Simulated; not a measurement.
# Y3Sn: single points about a listed cell

Aim: see how energy, forces, stress and gap of Y3Sn answer to moves of single atoms, swapped elements, distortions that keep the symmetry. Nothing is relaxed unless a step says so.

Program: an electronic-structure code. Level of theory: DFT PBEsol, scalar-relativistic, plane waves, PAW. These are calculated values, not measurements.

## (1) The starting structure

The structure is cubic, space group Fm-3m (No. 225). The conventional cell has a = 7.692 Å, b = 7.692 Å, c = 7.692 Å, α = 90.00°, β = 90.00°, γ = 90.00°. Around Y (site symmetry m-3m) lie 8 Y at 3.33 Å. Y (site symmetry -43m) is surrounded by 4 Y at 3.33 Å and 4 Sn at 3.33 Å. Around Sn (site symmetry m-3m) lie 8 Y at 3.33 Å.

As a file:

```
CELL_PARAMETERS angstrom
0.00000 3.84606 3.84606
3.84606 0.00000 3.84606
3.84606 3.84606 0.00000
ATOMIC_POSITIONS crystal
Y 0.00000 0.00000 0.00000
Y 0.25000 0.25000 0.25000
Y 0.75000 0.75000 0.75000
Sn 0.50000 0.50000 0.50000
```

The structure comes from the Materials Project (structure only).

## (2) A distortion that keeps the symmetry

What differs from the listed cell: strain xx, yy, zz, yz, xz, xy = -0.8, -0.8, -0.8, +0.0, +0.0, +0.0 %.

File input.yaml:

```yaml
crystal:
  lattice:
    - [0.0, 3.8163289639, 3.8163289639]
    - [3.8163289639, 0.0, 3.8163289639]
    - [3.8163289639, 3.8163289639, 0.0]
  atoms:
    - { symbol: "Y", position: [0.0, 0.0, 0.0] }
    - { symbol: "Y", position: [0.25, 0.25, 0.25] }
    - { symbol: "Y", position: [0.75, 0.75, 0.75] }
    - { symbol: Sn, position: [0.5, 0.5, 0.5] }
basis:
  ecutwfc: 420
kpoints:
  mp_grid: { grid: [10, 10, 10] }
hamiltonian:
  xc: pbesol
scf:
  occupations: { method: gaussian, width: 0.1 }
output:
  forces: true
  stress: true
  eigenvalues: true
```

Command:

```
$ dft run input.yaml --threads 1 --pin off --max-ram 1331MiB --backend cpu --events-out ev --progress --plain --runs-dir out
```

The program printed (excerpt; [...] marks lines left out):

```text
Warning: RAYON_NUM_THREADS=1 ignored (pool sized by the plan → 1); use --threads N
[...]
Pseudopotentials: kind: paw
Pseudopotential: Y, paw, valence charge 11, recommended cutoff 420 eV (normal), Y.paw
Pseudopotential: Sn, paw, valence charge 14, recommended cutoff 420 eV (normal), Sn.paw
Functional definition: PBEsol
[...]
Crystal: 4 atoms, lattice volume = 111.165 Å³
Basis set: ecut = 420 eV, 2109 PW (Γ), exchange–correlation on 80×80×80 points (8 copies of the dense FFT grid, shifted against one another)
Bands: 29, of which v1, the nominal top of the filled ones, is band 24 counted from 1 (23 counted from 0)
Symmetry: 48 space group operations
Space group: Fm-3m (ITA 225), of the structure as read, at distance tolerance 4.8e-5 Å
k-points: 47 of 1000
[...]
SCF iter   1: F=—  HF=-17336.141959 eV  |F-HF|=—  |Δ(HF+E_count)|=         —  Δρ=2.85e-3  dr2=1.55e-2  ethr=1.77e-3  ⟨swp⟩=5.9  Hψ=5621  notcnv=0
[...]
SCF iter   6: F=-17336.138870 eV  HF=-17336.138870 eV  |F-HF|=4.37e-10  |Δ(HF+E_count)|=   4.81e-9  Δρ=2.90e-6  dr2=8.04e-9  ethr=2.13e-10  ⟨swp⟩=7.1  Hψ=5830  notcnv=0
[...]
SCF converged after 6 iterations
Free energy (F): -17336.138870 eV
[...]
E sigma→0 (E₀):  -17336.117461 eV
Entropy (-TS):   -0.042818 eV (-10.704 meV/atom)
Fermi energy:    11.170609 eV
[...]
--- Forces (eV/Å), atoms counted from 1 ---
  atom   1  Y     -0.00000000     0.00000000     0.00000000
  atom   2  Y     -0.00000000    -0.00000000    -0.00000000
  atom   3  Y     -0.00000000    -0.00000000     0.00000000
  atom   4  Sn     0.00000000     0.00000000    -0.00000000
[...]
--- Stress (GPa, compression-positive) ---
       -1.708189      -0.000000      -0.000000
       -0.000000      -1.708189      -0.000000
       -0.000000      -0.000000      -1.708189
  P = ⅓ Tr σ = -1.7082 GPa (-17.082 kbar)
--- Band table (eV; the first three rows and the last of 47) ---
[...]
```

Run time: 14 s. Hardware: 1 thread of an x86-64 CPU, shared host; peak memory 0.47 GiB.

## (3) One element swapped, cell strained: Sn → C, first probe

What differs from the listed cell: C takes all sites of Sn, and lengths are scaled by 0.947 as a first guess of the size; strain xx, yy, zz, yz, xz, xy = +3.8, +3.8, +3.8, +0.0, +0.0, +0.0 %.

File input.yaml:

```yaml
crystal:
  lattice:
    - [0.0, 3.777764449, 3.777764449]
    - [3.777764449, 0.0, 3.777764449]
    - [3.777764449, 3.777764449, 0.0]
  atoms:
    - { symbol: "Y", position: [0.0, 0.0, 0.0] }
    - { symbol: "Y", position: [0.25, 0.25, 0.25] }
    - { symbol: "Y", position: [0.75, 0.75, 0.75] }
    - { symbol: C, position: [0.5, 0.5, 0.5] }
basis:
  ecutwfc: 420
kpoints:
  mp_grid: { grid: [4, 4, 4] }
hamiltonian:
  xc: pbesol
scf:
  occupations: { method: gaussian, width: 0.1 }
output:
  forces: true
  stress: true
  eigenvalues: true
```

Command:

```
$ dft run input.yaml --threads 1 --pin off --max-ram 1331MiB --backend cpu --events-out ev --progress --plain --runs-dir out
```

The program printed (excerpt; [...] marks lines left out):

```text
Warning: RAYON_NUM_THREADS=1 ignored (pool sized by the plan → 1); use --threads N
[...]
[... 2 set-up lines as earlier in the session ...]
Pseudopotential: C, paw, valence charge 4, recommended cutoff 420 eV (normal), C.paw
[... 1 set-up line as earlier in the session ...]
[...]
Crystal: 4 atoms, lattice volume = 107.829 Å³
Basis set: ecut = 420 eV, 2085 PW (Γ), exchange–correlation on 72×72×72 points (8 copies of the dense FFT grid, shifted against one another)
Bands: 23, of which v1, the nominal top of the filled ones, is band 19 counted from 1 (18 counted from 0)
[... 2 set-up lines as earlier in the session ...]
k-points: 8 of 64
[...]
SCF iter   1: F=—  HF=-11626.513012 eV  |F-HF|=—  |Δ(HF+E_count)|=         —  Δρ=8.03e-3  dr2=1.47e-1  ethr=1.77e-3  ⟨swp⟩=4.6  Hψ=738  notcnv=0
[...]
SCF iter   7: F=-11626.492021 eV  HF=-11626.492021 eV  |F-HF|=5.42e-10  |Δ(HF+E_count)|=   1.44e-8  Δρ=1.41e-6  dr2=1.43e-9  ethr=2.70e-10  ⟨swp⟩=4.2  Hψ=585  notcnv=0
[...]
SCF converged after 7 iterations
Free energy (F): -11626.492021 eV
[...]
E sigma→0 (E₀):  -11626.461962 eV
Entropy (-TS):   -0.060117 eV (-15.029 meV/atom)
Fermi energy:    8.925421 eV
[...]
--- Forces (eV/Å), atoms counted from 1 ---
  atom   1  Y     -0.00000000     0.00000000    -0.00000000
  atom   2  Y     -0.00000000     0.00000000    -0.00000000
  atom   3  Y     -0.00000000    -0.00000000    -0.00000000
  atom   4  C      0.00000000    -0.00000000     0.00000000
[...]
--- Stress (GPa, compression-positive) ---
       -7.789210       0.000000      -0.000000
        0.000000      -7.789210      -0.000000
        0.000000       0.000000      -7.789210
  P = ⅓ Tr σ = -7.7892 GPa (-77.892 kbar)
--- Band table (eV; the first three rows and the last of 8) ---
[... band rows left out ...]
[...]
```

Wall time 3.2 s (1 thread of an x86-64 CPU, shared host); peak memory 0.35 GiB.

## (4) Substitution of an element, cell strained: Sn → C

Changes to input.yaml since step 3:

```diff
@@ -13,3 +13,3 @@
 kpoints:
-  mp_grid: { grid: [4, 4, 4] }
+  mp_grid: { grid: [10, 10, 10] }
 hamiltonian:
@@ -22 +22,2 @@
   eigenvalues: true
+  populations: true
```

Command:

```
$ dft run input.yaml --threads 1 --pin off --max-ram 1331MiB --backend cpu --events-out ev --progress --plain --runs-dir out
```

The program printed (excerpt; [...] marks lines left out):

```text
Warning: RAYON_NUM_THREADS=1 ignored (pool sized by the plan → 1); use --threads N
[...]
[... 4 set-up lines as earlier in the session ...]
[...]
Crystal: 4 atoms, lattice volume = 107.829 Å³
Basis set: ecut = 420 eV, 2085 PW (Γ), exchange–correlation on 72×72×72 points (8 copies of the dense FFT grid, shifted against one another)
Bands: 23, of which v1, the nominal top of the filled ones, is band 19 counted from 1 (18 counted from 0)
[... 2 set-up lines as earlier in the session ...]
k-points: 47 of 1000
[...]
SCF iter   1: F=—  HF=-11626.532845 eV  |F-HF|=—  |Δ(HF+E_count)|=         —  Δρ=7.93e-3  dr2=1.47e-1  ethr=1.77e-3  ⟨swp⟩=4.5  Hψ=4344  notcnv=0
[...]
SCF converged after 6 iterations
Free energy (F): -11626.513868 eV
[...]
E sigma→0 (E₀):  -11626.492283 eV
Entropy (-TS):   -0.043169 eV (-10.792 meV/atom)
Fermi energy:    8.926581 eV
[...]
--- Forces (eV/Å), atoms counted from 1 ---
  atom   1  Y     -0.00000000     0.00000000     0.00000000
  atom   2  Y     -0.00000000     0.00000000    -0.00000000
  atom   3  Y      0.00000000    -0.00000000     0.00000000
  atom   4  C      0.00000000    -0.00000000    -0.00000000
[...]
--- Stress (GPa, compression-positive) ---
       -7.704761      -0.000000       0.000000
        0.000000      -7.704761      -0.000000
        0.000000       0.000000      -7.704761
  P = ⅓ Tr σ = -7.7048 GPa (-77.048 kbar)
--- Band table (eV; the first three rows and the last of 47) ---
[... band rows left out ...]
[...]
--- Löwdin populations: 4 sites ---
  site symbol       q [e]
     0      Y     10.9592
     1      Y     10.6371
     2      Y     10.6371
     3      C      4.6200
  spilling = 0.003964 (of n_electrons = 37.000000)
```

It took 13 s on 1 thread of an x86-64 CPU, shared host; peak memory 0.42 GiB.

Per atom:

| atom | Löwdin electrons |
| --- | --- |
| Y1 | 10.96 |
| Y2 | 10.64 |
| Y3 | 10.64 |
| C4 | 4.62 |

## (5) A distortion that keeps the symmetry

Against the listed cell: strain xx, yy, zz, yz, xz, xy = +0.9, +0.9, +0.9, +0.0, +0.0, +0.0 %.

File input.yaml:

```yaml
crystal:
  lattice:
    - [0.0, 3.8824811787, 3.8824811787]
    - [3.8824811787, 0.0, 3.8824811787]
    - [3.8824811787, 3.8824811787, 0.0]
  atoms:
    - { symbol: "Y", position: [0.0, 0.0, 0.0] }
    - { symbol: "Y", position: [0.25, 0.25, 0.25] }
    - { symbol: "Y", position: [0.75, 0.75, 0.75] }
    - { symbol: Sn, position: [0.5, 0.5, 0.5] }
basis:
  ecutwfc: 420
kpoints:
  mp_grid: { grid: [10, 10, 10] }
hamiltonian:
  xc: pbesol
scf:
  occupations: { method: gaussian, width: 0.1 }
output:
  forces: true
  stress: true
  eigenvalues: true
```

Command:

```
$ dft run input.yaml --threads 1 --pin off --max-ram 1331MiB --backend cpu --events-out ev --progress --plain --runs-dir out
```

The program printed (excerpt; [...] marks lines left out):

```text
Warning: RAYON_NUM_THREADS=1 ignored (pool sized by the plan → 1); use --threads N
[...]
[... 4 set-up lines as earlier in the session ...]
[...]
Crystal: 4 atoms, lattice volume = 117.046 Å³
Basis set: ecut = 420 eV, 2277 PW (Γ), exchange–correlation on 80×80×80 points (8 copies of the dense FFT grid, shifted against one another)
Bands: 29, of which v1, the nominal top of the filled ones, is band 24 counted from 1 (23 counted from 0)
[... 1 set-up line as earlier in the session ...]
Space group: Fm-3m (ITA 225), of the structure as read, at distance tolerance 4.9e-5 Å
k-points: 47 of 1000
[...]
SCF iter   1: F=—  HF=-17336.035894 eV  |F-HF|=—  |Δ(HF+E_count)|=         —  Δρ=2.55e-3  dr2=1.01e-2  ethr=1.77e-3  ⟨swp⟩=5.9  Hψ=5659  notcnv=0
[...]
SCF iter   6: F=-17336.034423 eV  HF=-17336.034423 eV  |F-HF|=8.51e-10  |Δ(HF+E_count)|=   2.00e-9  Δρ=2.42e-6  dr2=4.57e-9  ethr=2.13e-10  ⟨swp⟩=7.2  Hψ=5878  notcnv=0
[...]
SCF converged after 6 iterations
Free energy (F): -17336.034423 eV
[...]
E sigma→0 (E₀):  -17336.012658 eV
Entropy (-TS):   -0.043530 eV (-10.882 meV/atom)
Fermi energy:    10.526468 eV
[...]
--- Forces (eV/Å), atoms counted from 1 ---
  atom   1  Y     -0.00000000     0.00000000     0.00000000
  atom   2  Y     -0.00000000    -0.00000000     0.00000000
  atom   3  Y      0.00000000     0.00000000     0.00000000
  atom   4  Sn     0.00000000    -0.00000000     0.00000000
[...]
--- Stress (GPa, compression-positive) ---
       -3.884171       0.000000       0.000000
       -0.000000      -3.884171      -0.000000
        0.000000       0.000000      -3.884171
  P = ⅓ Tr σ = -3.8842 GPa (-38.842 kbar)
--- Band table (eV; the first three rows and the last of 47) ---
[...]
```

Wall time 15 s (1 thread of an x86-64 CPU, shared host); peak memory 0.47 GiB.

## (6) A single atom displaced

Against the listed cell: atom 4 (Sn) moved by 0.09 Å.

File input.yaml:

```yaml
crystal:
  lattice:
    - [0.0, 3.846059, 3.846059]
    - [3.846059, 0.0, 3.846059]
    - [3.846059, 3.846059, 0.0]
  atoms:
    - { symbol: "Y", position: [0.0, 0.0, 0.0] }
    - { symbol: "Y", position: [0.25, 0.25, 0.25] }
    - { symbol: "Y", position: [0.75, 0.75, 0.75] }
    - { symbol: Sn, position: [0.5010088249, 0.4853330383, 0.5177428375] }
basis:
  ecutwfc: 420
kpoints:
  mp_grid: { grid: [8, 8, 8] }
hamiltonian:
  xc: pbesol
scf:
  occupations: { method: gaussian, width: 0.1 }
output:
  forces: true
  stress: true
  eigenvalues: true
```

Command:

```
$ dft run input.yaml --threads 1 --pin off --max-ram 1331MiB --backend cpu --events-out ev --progress --plain --runs-dir out
```

The program printed (excerpt; [...] marks lines left out):

```text
Warning: RAYON_NUM_THREADS=1 ignored (pool sized by the plan → 1); use --threads N
[...]
[... 4 set-up lines as earlier in the session ...]
[...]
Crystal: 4 atoms, lattice volume = 113.783 Å³
Basis set: ecut = 420 eV, 2229 PW (Γ), exchange–correlation on 80×80×80 points (8 copies of the dense FFT grid, shifted against one another)
Bands: 29, of which v1, the nominal top of the filled ones, is band 24 counted from 1 (23 counted from 0)
Symmetry: 1 space group operations
Space group: P1 (ITA 1), of the structure as read, at distance tolerance 4.8e-5 Å
k-points: 260 of 512 (time reversal used)
[...]
SCF iter   1: F=—  HF=-17336.093360 eV  |F-HF|=—  |Δ(HF+E_count)|=         —  Δρ=2.65e-3  dr2=1.22e-2  ethr=1.77e-3  ⟨swp⟩=5.8  Hψ=30735  notcnv=0
[...]
SCF iter   6: F=-17336.091180 eV  HF=-17336.091180 eV  |F-HF|=9.02e-10  |Δ(HF+E_count)|=   5.97e-9  Δρ=2.75e-6  dr2=7.80e-9  ethr=2.13e-10  ⟨swp⟩=7.6  Hψ=32525  notcnv=0
[...]
SCF converged after 6 iterations
Free energy (F): -17336.091180 eV
[...]
E sigma→0 (E₀):  -17336.071055 eV
Entropy (-TS):   -0.040251 eV (-10.063 meV/atom)
Fermi energy:    10.879423 eV
[...]
--- Forces (eV/Å), atoms counted from 1 ---
  atom   1  Y     -0.00078358    -0.00422590     0.00327273
  atom   2  Y      0.03346967     0.12321346    -0.09153828
  atom   3  Y      0.00657492     0.11877834    -0.08546470
  atom   4  Sn    -0.03925646    -0.23773748     0.17370927
[...]
--- Stress (GPa, compression-positive) ---
       -2.729066       0.011792      -0.008646
        0.011792      -2.734156      -0.051990
       -0.008646      -0.051990      -2.731762
  P = ⅓ Tr σ = -2.7317 GPa (-27.317 kbar)
--- Band table (eV; the first three rows and the last of 260) ---
[...]
```

It took 1.9 min on 1 thread of an x86-64 CPU, shared host; peak memory 0.85 GiB.

## (7) A change within the space group

Against the listed cell: strain xx, yy, zz, yz, xz, xy = -0.2, -0.2, -0.2, +0.0, +0.0, +0.0 %.

File input.yaml:

```yaml
crystal:
  lattice:
    - [0.0, 3.8383284214, 3.8383284214]
    - [3.8383284214, 0.0, 3.8383284214]
    - [3.8383284214, 3.8383284214, 0.0]
  atoms:
    - { symbol: "Y", position: [0.0, 0.0, 0.0] }
    - { symbol: "Y", position: [0.25, 0.25, 0.25] }
    - { symbol: "Y", position: [0.75, 0.75, 0.75] }
    - { symbol: Sn, position: [0.5, 0.5, 0.5] }
basis:
  ecutwfc: 420
kpoints:
  mp_grid: { grid: [10, 10, 10] }
hamiltonian:
  xc: pbesol
scf:
  occupations: { method: gaussian, width: 0.1 }
output:
  forces: true
  stress: true
  eigenvalues: true
```

Command:

```
$ dft run input.yaml --threads 1 --pin off --max-ram 1331MiB --backend cpu --events-out ev --progress --plain --runs-dir out
```

The program printed (excerpt; [...] marks lines left out):

```text
Warning: RAYON_NUM_THREADS=1 ignored (pool sized by the plan → 1); use --threads N
[...]
[... 4 set-up lines as earlier in the session ...]
[...]
Crystal: 4 atoms, lattice volume = 113.098 Å³
Basis set: ecut = 420 eV, 2229 PW (Γ), exchange–correlation on 80×80×80 points (8 copies of the dense FFT grid, shifted against one another)
Bands: 29, of which v1, the nominal top of the filled ones, is band 24 counted from 1 (23 counted from 0)
[... 2 set-up lines as earlier in the session ...]
k-points: 47 of 1000
[...]
SCF iter   1: F=—  HF=-17336.116111 eV  |F-HF|=—  |Δ(HF+E_count)|=         —  Δρ=2.73e-3  dr2=1.34e-2  ethr=1.77e-3  ⟨swp⟩=5.9  Hψ=5736  notcnv=0
[...]
SCF iter   6: F=-17336.113414 eV  HF=-17336.113414 eV  |F-HF|=2.07e-10  |Δ(HF+E_count)|=   2.22e-9  Δρ=2.79e-6  dr2=6.79e-9  ethr=2.13e-10  ⟨swp⟩=7.3  Hψ=5789  notcnv=0
[...]
SCF converged after 6 iterations
Free energy (F): -17336.113414 eV
[...]
E sigma→0 (E₀):  -17336.091771 eV
Entropy (-TS):   -0.043286 eV (-10.822 meV/atom)
Fermi energy:    10.952221 eV
[...]
--- Forces (eV/Å), atoms counted from 1 ---
  atom   1  Y     -0.00000000     0.00000000    -0.00000000
  atom   2  Y      0.00000000     0.00000000     0.00000000
  atom   3  Y     -0.00000000    -0.00000000    -0.00000000
  atom   4  Sn     0.00000000    -0.00000000     0.00000000
[...]
--- Stress (GPa, compression-positive) ---
       -2.492857      -0.000000      -0.000000
       -0.000000      -2.492857      -0.000000
        0.000000       0.000000      -2.492857
  P = ⅓ Tr σ = -2.4929 GPa (-24.929 kbar)
--- Band table (eV; the first three rows and the last of 47) ---
[...]
```

Wall time 15 s (1 thread of an x86-64 CPU, shared host); peak memory 0.47 GiB.

## (8) Summary of results

```
step                                               case  energy (meV/atom)  pressure (GPa)  largest force (eV/Å)  gap on the mesh (eV)
   2               a distortion that keeps the symmetry               +0.0            -1.7                  0.00                  0.00
   4  substitution of an element, cell strained: Sn → C                n/a            -7.7                  0.00                  0.00
   5               a distortion that keeps the symmetry              +26.2            -3.9                  0.00                  0.00
   6                            a single atom displaced             +11.6*            -2.7                  0.30                  0.00
   7                    a change within the space group               +6.4            -2.5                  0.00                  0.00
```

Energies are counted from step 2, with the smearing taken to zero; a star marks another k mesh, which can shift energies by itself, so starred rows don't rank against the others. Other atoms or functionals have another zero of energy (n/a). A gap of 0.00 means none on the mesh at this level.

What this shows: Among the distorted cells of the listed formula and level the largest force, 0.30 eV/Å, acts on Sn4 in step 6. The distorted cells of the listed formula and level show no gap on the mesh.
